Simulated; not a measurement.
# ThPd2B2C (ThB2Pd2C-type): Hubbard U from linear response, part 2 of 4

What U does linear response give for ThPd2B2C (ThB2Pd2C-type), and how much does it depend on the protocol?

DFT with U by linear response, scalar-relativistic, plane waves, PAW. The steps go on from the part before.

## Step 3: PBE, self-consistent, started from U = 0, 2×2×2 q-mesh, all-electron orthogonalised atomic projectors

Contents of input.yaml:

```yaml
crystal:
  lattice:
    - [-1.9237490056, 1.9237490056, 5.3918606797]
    - [1.9237490056, -1.9237490056, 5.3918606797]
    - [1.9237490056, 1.9237490056, -5.3918606797]
  atoms:
    - { symbol: B, position: [0.1380253569, 0.1380253569, 0.0] }
    - { symbol: B, position: [0.8619746431, 0.8619746431, 0.0] }
    - { symbol: C, position: [0.0, 0.0, 0.0] }
    - { symbol: Pd, position: [0.75, 0.25, 0.5] }
    - { symbol: Pd, position: [0.25, 0.75, 0.5] }
    - { symbol: Th, position: [0.5, 0.5, 0.0] }
basis:
  ecutwfc: 420
  ecutrho_ratio: 4
kpoints:
  mp_grid: { grid: [10, 10, 10] }
hamiltonian:
  xc: pbe
  hubbard:
    sites: [{ species: Th, l: f, u_eff: self-consistent }]
    lr: { qmesh: [2, 2, 2], max_cycles: 8 }
scf:
  occupations: { method: gaussian, width: 0.05 }
output:
  forces: true
  stress: true
  eigenvalues: true
  populations: true
  hubbard: { sites: [{ species: Th, l: f }] }
  dos: { projected: true, de: 0.02 }
  write_density: true
  write_potential: true
  elf: true
  volumetric_format: npy
```

On the command line:

```
> dft run input.yaml --threads 8 --pin off --max-ram 12288MiB --backend cpu --events-out ev --progress --plain --runs-dir out
```

The log of the run:

```text
Warning: output.stress: scf.convergence.dr2_threshold = 1e-7 eV (the SCF's general default) is looser than the 6e-10 eV advised for a printed stress (1e-10 eV for each atom of the cell: 6). What an SCF threshold leaves in a stress goes as its square root, and in the free energy as the threshold itself, and one threshold admits the most on a small cell: of the crystals measured, under no hybrid functional and no lock of the moments, on runs that ended without the residual-converged pass, on stresses that held no estimate of that error, the worst erred by over 100 MPa in a component at 1e-7 eV an atom and by under 5 at 1e-10. Set scf.convergence.dr2_threshold to 6e-10 eV or tighter. The threshold is an SCF's pass mark: one that does not reach it within its budget of iterations ends unconverged, or closes short of it on a stop that the run arms, and scf.convergence.dr2_threshold's page says what that costs each kind of run
Warning: RAYON_NUM_THREADS=8 ignored (pool sized by the plan → 8); use --threads N
B: projections on atomic orbitals take those of the free atom [He] 2s2 2p1, of charge +0.00 (hamiltonian.pseudopotentials.projection_atoms); the dataset's partial waves leave at most 3.0e-9 of an orbital's norm unspanned inside its sphere
C: projections on atomic orbitals take those of the free atom [He] 2s2 2p2, of charge +0.00 (hamiltonian.pseudopotentials.projection_atoms); the dataset's partial waves leave at most 3.7e-9 of an orbital's norm unspanned inside its sphere
Pd: projections on atomic orbitals take those of the free atom [Ar 3d10] 4s2 4p6 4d10, of charge +0.00 (hamiltonian.pseudopotentials.projection_atoms); the dataset's partial waves leave at most 1.0e-5 of an orbital's norm unspanned inside its sphere
Th: projections on atomic orbitals take those of the free atom [Xe 4f14 5d10] 5f0 6s2 6p6 6d2 7s2, of charge +0.00 (hamiltonian.pseudopotentials.projection_atoms); the dataset's partial waves leave at most 9.8e-5 of an orbital's norm unspanned inside its sphere
Engine: dft, aarch64-unknown-linux-gnu
Pseudopotentials: kind: paw
Pseudopotential: B, paw, valence charge 3, recommended cutoff 420 eV (normal), B.paw
Pseudopotential: C, paw, valence charge 4, recommended cutoff 420 eV (normal), C.paw
Pseudopotential: Pd, paw, valence charge 18, recommended cutoff 420 eV (normal), Pd.paw
Pseudopotential: Th, paw, valence charge 12, recommended cutoff 420 eV (normal), Th.paw
Functional definition: PBE
  parameter kappa = 0.804
  parameter beta = 0.06672455060314922
  exchange = pbe_x(kappa = kappa, mu = beta*pi^2/3)
  correlation = pbe_c(beta = beta)
davidson cushion auto → on  (block headroom 6 < Hubbard manifold empty extent 7; pin scf.eigensolver.cushion to override)
LR-U cycle 1: input U_eff = [0.000] eV
Crystal: 6 atoms, lattice volume = 79.817 Å³
Basis set: ecut = 420 eV, 1567 PW (Γ), exchange–correlation on 90×90×90 points (8 copies of the dense FFT grid, shifted against one another)
Bands: 35, of which v1, the nominal top of the filled ones, is band 29 counted from 1 (28 counted from 0)
Symmetry: 16 space group operations
Space group: I4/mmm (ITA 139), of the structure as read, at distance tolerance 4.3e-5 Å
k-points: 102 of 1000
Non-local potential: B, projectors of the file, l = 0: 2, l = 1: 2, l = 2: 1
Non-local potential: C, projectors of the file, l = 0: 2, l = 1: 2, l = 2: 1
Non-local potential: Pd, projectors of the file, l = 0: 2, l = 1: 2, l = 2: 2, l = 3: 1
Non-local potential: Th, projectors of the file, l = 0: 3, l = 1: 2, l = 2: 2, l = 3: 3
PAW form: soft (Blöchl's): semilocal exchange-correlation on the pseudo side does not see the compensation charge
PAW one-centre angular grid: B, 110 points (default); XC on 64 Gauss nodes
PAW one-centre angular grid: C, 110 points (default); XC on 64 Gauss nodes
PAW one-centre angular grid: Pd, 590 points (default); XC on 64 Gauss nodes
PAW one-centre angular grid: Th, 590 points (default); XC on 64 Gauss nodes
Initial density: superposition of atomic densities (chi_scale 0.1, normalization cell, long waves kept (reshape's long-wave potential 0.00 eV rms))
Initial wavefunctions: pseudopotential atomic-orbital guess
Functional: x = pbe(κ = 0.804, μ = 0.2195149727645171), c = pbe(β = 0.06672455060314922)
SCF iter   1: F=—  HF=-27780.704932 eV  |F-HF|=—  |Δ(HF+E_count)|=         —  Δρ=5.92e-1  dr2=7.36e2  ethr=1.00e-1  ⟨swp⟩=3.1  Hψ=11128  notcnv=0
preconditioner: auto → Kerker (q_TF=auto, 2.587 Å⁻¹)  [metal: Δε(μ)=0.003 eV  Ē_g=7.514 eV  σ=0.050 eV  W_gap=0.04  n_scr=32 (ndim 8)  ℏωp=26.3 eV  f_vac=0.000  D(μ)=11.25/eV (n_scr^D=164)]
SCF iter   2: F=—  HF=-27766.034711 eV  |F-HF|=—  |Δ(HF+E_count)|=    1.47e1  Δρ=2.99e-1  dr2=8.60e1  ethr=1.00e-1  ⟨swp⟩=4.9  Hψ=12971  notcnv=0  defer=1
SCF iter   3: F=—  HF=-27751.027835 eV  |F-HF|=—  |Δ(HF+E_count)|=    1.50e1  Δρ=1.40e-1  dr2=2.50e1  ethr=1.00e-1  ⟨swp⟩=2.2  Hψ=7873  notcnv=0  defer=1
SCF iter   4: F=—  HF=-27746.268540 eV  |F-HF|=—  |Δ(HF+E_count)|=    4.76e0  Δρ=4.99e-2  dr2=4.01e0  ethr=4.31e-2  ⟨swp⟩=4.7  Hψ=8829  notcnv=0  defer=26
SCF iter   5: F=—  HF=-27745.337791 eV  |F-HF|=—  |Δ(HF+E_count)|=   9.31e-1  Δρ=2.31e-2  dr2=8.96e-1  ethr=6.91e-3  ⟨swp⟩=5.6  Hψ=9928  notcnv=0  defer=55
iter 6 solved again at ethr=1.50e-4 eV; its pass at ethr=1.55e-3 eV (dr2=8.72e-2 eV) is discarded
SCF iter   6: F=—  HF=-27745.193399 eV  |F-HF|=—  |Δ(HF+E_count)|=   1.44e-1  Δρ=6.70e-3  dr2=8.16e-2  ethr=1.50e-4  ⟨swp⟩=3.9  Hψ=17097  notcnv=0  defer=14
SCF iter   7: F=—  HF=-27745.175864 eV  |F-HF|=—  |Δ(HF+E_count)|=   1.75e-2  Δρ=2.82e-3  dr2=1.68e-2  ethr=1.41e-4  ⟨swp⟩=4.4  Hψ=9225  notcnv=0  defer=6
SCF iter   8: F=—  HF=-27745.174696 eV  |F-HF|=—  |Δ(HF+E_count)|=   1.17e-3  Δρ=1.49e-3  dr2=4.72e-3  ethr=2.90e-5  ⟨swp⟩=2.8  Hψ=7462  notcnv=0  defer=2
SCF iter   9: F=—  HF=-27745.174060 eV  |F-HF|=—  |Δ(HF+E_count)|=   6.35e-4  Δρ=4.36e-4  dr2=3.71e-4  ethr=8.13e-6  ⟨swp⟩=3.2  Hψ=7924  notcnv=0
[... 7 lines left out ...]
SCF 1 converged in 16 iterations: F = -27745.174054 eV  dr2 = 2.19e-12
NSCF: frozen V_eff on 102 k-points
NSCF: frozen V_eff on 564 k-points
DFPT response loops at q = (0, -0.5, 0) (fractional): preconditioner auto → Kerker (q_TF=auto, 2.587 Å⁻¹) (partly filled bands, converged f_vac=0.000); β = 1.00, the filter's whole step (`scf.mixing.beta` (0.50) is not read by the response loops under this deck's `scf.mixing.preconditioner`; to damp them name `kerker` or `kerker_dos`, under which they read `scf.mixing.beta`, and type it under 1.00, their step now; both keys bind the ground state too); Broyden in place of MSR1
NSCF: frozen V_eff on 342 k-points
DFPT response loops at q = (0, 0, -0.5) (fractional): mixed as the last ones told, above
NSCF: frozen V_eff on 102 k-points
DFPT response loops at q = (0, 0, 0) (fractional): mixed as the last ones told, above
NSCF: frozen V_eff on 204 k-points
DFPT response loops at q = (-0.5, -0.5, -0.5) (fractional): mixed as the last ones told, above
LR-U cycle 1: largest |computed − input| of the U and V asked for = 2.2562 eV
LR-U cycle 2: input U_eff = [2.256] eV
Initial density: handed on by an earlier stage of this run
Initial wavefunctions: pseudopotential atomic-orbital guess (no wavefunctions were taken with the density)
[... 2 lines left out ...]
preconditioner: auto → Kerker (q_TF=auto, 2.587 Å⁻¹)  [metal: Δε(μ)=0.012 eV  Ē_g=8.882 eV  σ=0.050 eV  W_gap=0.13  n_scr=32 (ndim 8)  ℏωp=26.3 eV  f_vac=0.000  D(μ)=3.88/eV (n_scr^D=32)]
[... 11 lines left out ...]
SCF 2 converged in 11 iterations: F = -27744.610880 eV  dr2 = 5.54e-12
NSCF: frozen V_eff on 102 k-points
NSCF: frozen V_eff on 564 k-points
DFPT response loops at q = (0, -0.5, 0) (fractional): mixed as the last ones told, above
NSCF: frozen V_eff on 342 k-points
DFPT response loops at q = (0, 0, -0.5) (fractional): mixed as the last ones told, above
NSCF: frozen V_eff on 102 k-points
DFPT response loops at q = (0, 0, 0) (fractional): mixed as the last ones told, above
NSCF: frozen V_eff on 204 k-points
DFPT response loops at q = (-0.5, -0.5, -0.5) (fractional): mixed as the last ones told, above
LR-U cycle 2: largest |computed − input| of the U and V asked for = 0.2511 eV
LR-U cycle 3: input U_eff = [2.005] eV
[... 2 lines left out ...]
preconditioner: auto → Kerker (q_TF=auto, 2.587 Å⁻¹)  [metal: Δε(μ)=0.005 eV  Ē_g=8.631 eV  σ=0.050 eV  W_gap=0.05  n_scr=32 (ndim 8)  ℏωp=26.3 eV  f_vac=0.000  D(μ)=4.25/eV (n_scr^D=32)]
[... 10 lines left out ...]
SCF 3 converged in 10 iterations: F = -27744.666004 eV  dr2 = 4.19e-13
NSCF: frozen V_eff on 102 k-points
NSCF: frozen V_eff on 564 k-points
DFPT response loops at q = (0, -0.5, 0) (fractional): mixed as the last ones told, above
NSCF: frozen V_eff on 342 k-points
DFPT response loops at q = (0, 0, -0.5) (fractional): mixed as the last ones told, above
NSCF: frozen V_eff on 102 k-points
DFPT response loops at q = (0, 0, 0) (fractional): mixed as the last ones told, above
NSCF: frozen V_eff on 204 k-points
DFPT response loops at q = (-0.5, -0.5, -0.5) (fractional): mixed as the last ones told, above
LR-U cycle 3: largest |computed − input| of the U and V asked for = 0.0275 eV
LR-U cycle 4: input U_eff = [2.033] eV
[... 2 lines left out ...]
preconditioner: auto → Kerker (q_TF=auto, 2.587 Å⁻¹)  [metal: Δε(μ)=0.006 eV  Ē_g=8.658 eV  σ=0.050 eV  W_gap=0.07  n_scr=32 (ndim 8)  ℏωp=26.3 eV  f_vac=0.000  D(μ)=4.28/eV (n_scr^D=32)]
[... 8 lines left out ...]
SCF 4 converged in 8 iterations: F = -27744.659877 eV  dr2 = 1.30e-12
NSCF: frozen V_eff on 102 k-points
NSCF: frozen V_eff on 564 k-points
DFPT response loops at q = (0, -0.5, 0) (fractional): mixed as the last ones told, above
NSCF: frozen V_eff on 342 k-points
DFPT response loops at q = (0, 0, -0.5) (fractional): mixed as the last ones told, above
NSCF: frozen V_eff on 102 k-points
DFPT response loops at q = (0, 0, 0) (fractional): mixed as the last ones told, above
NSCF: frozen V_eff on 204 k-points
DFPT response loops at q = (-0.5, -0.5, -0.5) (fractional): mixed as the last ones told, above
LR-U cycle 4: largest |computed − input| of the U and V asked for = 0.0030 eV
LR-U result after 4 cycle(s), on the 2×2×2 q mesh at shift [0, 0, 0]:
  orbit [5]: n₀ = 0.4628, χ₀ = -0.1886 eV⁻¹, χ = -0.1364 eV⁻¹, U = 2.030 eV (written back: yes)
  q = [0.0000, 0.0000, 0.0000], weight 0.1250: sites [5] shifted on 102 pairs of k-points with 35 bands, 5 passes, the loops' stops and last bands leave some 5.7e-5 eV⁻¹ in χ
  q = [0.0000, 0.0000, -0.5000], weight 0.2500: sites [5] shifted on 171 pairs of k-points with 35 bands, 5 passes, the loops' stops and last bands leave some 4.9e-5 eV⁻¹ in χ
  q = [0.0000, -0.5000, 0.0000], weight 0.5000: sites [5] shifted on 282 pairs of k-points with 35 bands, 5 passes, the loops' stops and last bands leave some 6.0e-5 eV⁻¹ in χ
  q = [-0.5000, -0.5000, -0.5000], weight 0.1250: sites [5] shifted on 102 pairs of k-points with 35 bands, 5 passes, the loops' stops and last bands leave some 4.6e-5 eV⁻¹ in χ
[... 1 line left out ...]
preconditioner: auto → Kerker (q_TF=auto, 2.587 Å⁻¹)  [metal: Δε(μ)=0.007 eV  Ē_g=7.919 eV  σ=0.050 eV  W_gap=0.08  n_scr=32 (ndim 8)  ℏωp=26.3 eV  f_vac=0.000  D(μ)=8.25/eV (n_scr^D=110)]
[... 1 line left out ...]
SCF iter   3: F=—  HF=-27746.936700 eV  |F-HF|=—  |Δ(HF+E_count)|=    9.58e0  Δρ=9.95e-2  dr2=1.11e1  ethr=3.10e-3  ⟨swp⟩=4.5  Hψ=9262  notcnv=0  defer=138
SCF iter   4: F=—  HF=-27744.910764 eV  |F-HF|=—  |Δ(HF+E_count)|=    2.03e0  Δρ=2.40e-2  dr2=6.60e-1  ethr=3.10e-3  ⟨swp⟩=4.9  Hψ=8852  notcnv=0  defer=154
SCF iter   5: F=—  HF=-27744.667237 eV  |F-HF|=—  |Δ(HF+E_count)|=   2.44e-1  Δρ=6.19e-3  dr2=3.81e-2  ethr=1.14e-3  ⟨swp⟩=5.2  Hψ=7647  notcnv=0  defer=151
SCF iter   6: F=—  HF=-27744.661285 eV  |F-HF|=—  |Δ(HF+E_count)|=   5.95e-3  Δρ=2.21e-3  dr2=6.76e-3  ethr=6.58e-5  ⟨swp⟩=3.8  Hψ=6778  notcnv=0  defer=148
SCF iter   7: F=—  HF=-27744.660716 eV  |F-HF|=—  |Δ(HF+E_count)|=   5.69e-4  Δρ=8.40e-4  dr2=1.56e-3  ethr=1.16e-5  ⟨swp⟩=2.6  Hψ=5146  notcnv=0  defer=146
SCF iter   8: F=—  HF=-27744.660588 eV  |F-HF|=—  |Δ(HF+E_count)|=   1.28e-4  Δρ=4.24e-4  dr2=4.45e-4  ethr=2.70e-6  ⟨swp⟩=1.0  Hψ=3437  notcnv=0  defer=146
SCF iter   9: F=—  HF=-27744.660539 eV  |F-HF|=—  |Δ(HF+E_count)|=   4.98e-5  Δρ=2.18e-4  dr2=1.18e-4  ethr=7.67e-7  ⟨swp⟩=1.4  Hψ=3494  notcnv=0  defer=146
SCF iter  10: F=—  HF=-27744.660526 eV  |F-HF|=—  |Δ(HF+E_count)|=   1.29e-5  Δρ=4.12e-5  dr2=2.21e-6  ethr=2.03e-7  ⟨swp⟩=2.0  Hψ=4496  notcnv=0  defer=146
SCF iter  11: F=—  HF=-27744.660548 eV  |F-HF|=—  |Δ(HF+E_count)|=   2.22e-5  Δρ=8.78e-6  dr2=1.02e-7  ethr=3.81e-9  ⟨swp⟩=2.0  Hψ=5238  notcnv=0  defer=146
SCF iter  12: F=-27744.660548 eV  HF=-27744.660548 eV  |F-HF|=4.98e-10  |Δ(HF+E_count)|=   2.58e-9  Δρ=1.94e-6  dr2=2.33e-9  ethr=1.72e-10  ⟨swp⟩=17.5  Hψ=28853  notcnv=0
SCF 5 converged in 12 iterations: F = -27744.660548 eV  dr2 = 2.33e-9
SCF converged after 12 iterations
Free energy (F): -27744.660548 eV
Harris-Foulkes:  -27744.660548 eV  (|F-HF|=4.98e-10)
Internal energy: -27744.655203 eV  (E = F + TS)
E sigma→0 (E₀):  -27744.657876 eV
Entropy (-TS):   -0.005345 eV (-0.891 meV/atom)
Fermi energy:    16.948728 eV
--- Per-component energies (eV) ---
  E_band       = -316.404384
  E_kinetic    = 1437.018212
  E_local      = -5641.199691  (includes V_loc(G=0)·N_el)
  E_nonlocal   = 636.579244
  E_hartree    = 2352.128724
  E_xc         = -841.313159
  E_vxc        = -740.384332  (∫ρ·V_xc dr)
  E_hubbard    = 0.451341  (on-site DFT+U / exact-exchange correction)
  E_vhub       = 0.432847  (the Hubbard potential's part of the band-sum identity)
  E_paw        = -19802.035837  (= ΣΔE_a)
  E_vpaw       = -713.108084  (= ΣTr[D̂ρ^β])
  E_aug_tail   = 0.000472  (compensation charges beyond the density's cutoff)
  E_ewald      = -5886.284510
  E_smearing   = -0.005345  (= −TS)
  E_closure    = -0.000000  (closes the sum)
  Σ components = -27744.660548   (vs F -27744.660548, Δ=0.00e0)
--- Forces (eV/Å), atoms counted from 1 ---
  atom   1  B     -0.00000000     0.00000000     0.08705264
  atom   2  B      0.00000000    -0.00000000    -0.08705264
  atom   3  C      0.00000000     0.00000000     0.00000000
  atom   4  Pd     0.00000000    -0.00000000     0.00000000
  atom   5  Pd     0.00000000    -0.00000000     0.00000000
  atom   6  Th    -0.00000000     0.00000000    -0.00000000
  max |Σ_I F_I| component: 2.78e-17 eV/Å
--- Stress (GPa, compression-positive) ---
        1.130131       0.000000       0.000000
        0.000000       1.130131       0.000000
        0.000000       0.000000       0.665325
  P = ⅓ Tr σ = 0.9752 GPa (9.752 kbar)
--- Band table (eV; the first three rows and the last of 102) ---
  k-point 0: bands = ["-68.3514", "-68.3080", "-34.1716", "-34.1716", "-34.0706", "-34.0200", "-33.9485", "-33.9485", "-23.0547", "-1.0383", "-0.7456", "-0.7456", "3.4371", "8.0705", "8.5307", "10.6310", "11.4949", "11.4949", "11.5068", "12.9315", "13.7358", "13.7358", "13.9209", "14.7599", "14.7599", "15.0928", "15.4479", "15.7069", "15.7069", "16.2123", "17.3995", "19.4340", "19.6771", "19.8169", "19.8635"]
  k-point 1: bands = ["-68.3493", "-68.3101", "-34.1743", "-34.1484", "-34.0682", "-34.0224", "-33.9728", "-33.9464", "-23.0482", "-1.0168", "-0.9104", "-0.8147", "3.7588", "8.0472", "8.7348", "10.7195", "11.1439", "11.6251", "11.7049", "12.9067", "13.4687", "13.5500", "13.9422", "14.2964", "14.4631", "14.9750", "15.0098", "15.8458", "16.1317", "16.5741", "17.4249", "19.5495", "19.7907", "19.8006", "19.8709"]
  k-point 2: bands = ["-68.3438", "-68.3156", "-34.1815", "-34.0877", "-34.0617", "-34.0363", "-34.0285", "-33.9410", "-23.0312", "-1.2078", "-0.9902", "-0.9620", "4.3047", "8.0004", "9.2515", "10.6533", "11.0439", "11.9878", "12.0482", "12.7327", "12.7561", "13.1097", "13.7595", "14.0361", "14.2245", "14.3194", "14.7406", "16.0456", "16.8098", "17.0320", "17.3631", "19.7178", "19.7421", "19.7782", "19.8242"]
  k-point 101: bands = ["-68.3514", "-68.3085", "-34.1713", "-34.1713", "-34.0708", "-34.0195", "-33.9485", "-33.9485", "-23.0534", "-1.1186", "-0.7383", "-0.7383", "3.5739", "7.5010", "9.6509", "10.2780", "11.4316", "11.4316", "11.5117", "12.9295", "12.9295", "13.2708", "14.1937", "14.4601", "14.9327", "14.9327", "15.0930", "16.2124", "16.8551", "18.1898", "18.1898", "18.9129", "19.5125", "19.5125", "19.6916"]
Occupation matrices written to <dir>
--- Löwdin populations: 6 sites ---
  site symbol       q [e]
     0      B      3.7769
     1      B      3.7769
     2      C      4.3942
     3     Pd     17.0661
     4     Pd     17.0661
     5     Th     11.5941
  spilling = 0.005615 (of n_electrons = 58.000000)
--- Occupation matrices: 1 shell (run DFT+U table (all-electron-ortho-atomic); ε = 1.83e-4) ---
  Th5 f_5F: site group D4h (4/mmm)
  Th5 f_5F -      Tr n = 0.2315  λ = 0.018 0.023 0.023 0.025 0.031 0.055 0.055  [z3 1.00 A2u(1.00) | 2× x(x2-3y2) 0.30 Eu(1.00) | xyz 1.00 B1u(1.00) | z(x2-y2) 1.00 B2u(1.00) | 2× xz2 0.30 Eu(1.00)]
  Tr n, λ and their labels are of the run-group-symmetrised matrices; stabiliser: 32 of 32 elements of G0×{1,Θ} (closed), max defect 1.4e-16 at τ = 3.9e-5
```

It took 4.5 min on 8 threads of Arm Neoverse V2, shared host; peak memory 2 GiB.

Read off: volume 13.303 Å³/atom, pressure 0.98 GPa, metallic.

U = χ0⁻¹ − χ⁻¹ is taken from the full response matrices; their on-site elements and the result:

```tsv
shell on atoms	occupation in the state that responds	χ0 (1/eV)	χ (1/eV)	U (eV)
Th 6	0.46	-0.189	-0.136	2.03
```

It took 4 cycles of U.

Counts of states by energy window, in eV from the Fermi level:

```tsv
from	to	total	Pd 4d	B 2p	Th 6d	Th 5f	C 2p
-7	-6	2.78	1.13	0.81	0.09	0.02	0.23
-6	-5	4.39	2.37	1.11	0.23	0.02	0.45
-5	-4	6.28	4.15	1.00	0.35	0.05	0.49
-4	-3	5.23	3.99	0.50	0.25	0.05	0.21
-3	-2	6.36	4.46	0.41	0.41	0.09	0.75
-2	-1	2.11	0.92	0.38	0.29	0.06	0.27
-1	0	2.07	0.60	0.40	0.59	0.13	0.10
0	1	2.51	0.56	0.52	0.72	0.30	0.10
1	2	2.50	0.29	0.46	0.37	1.06	0.12
```

The projection uses the shells of the potentials' files: it has no valence p orbitals on Pd, so such weight is missing from the shares.

[end of part 2 of 4]
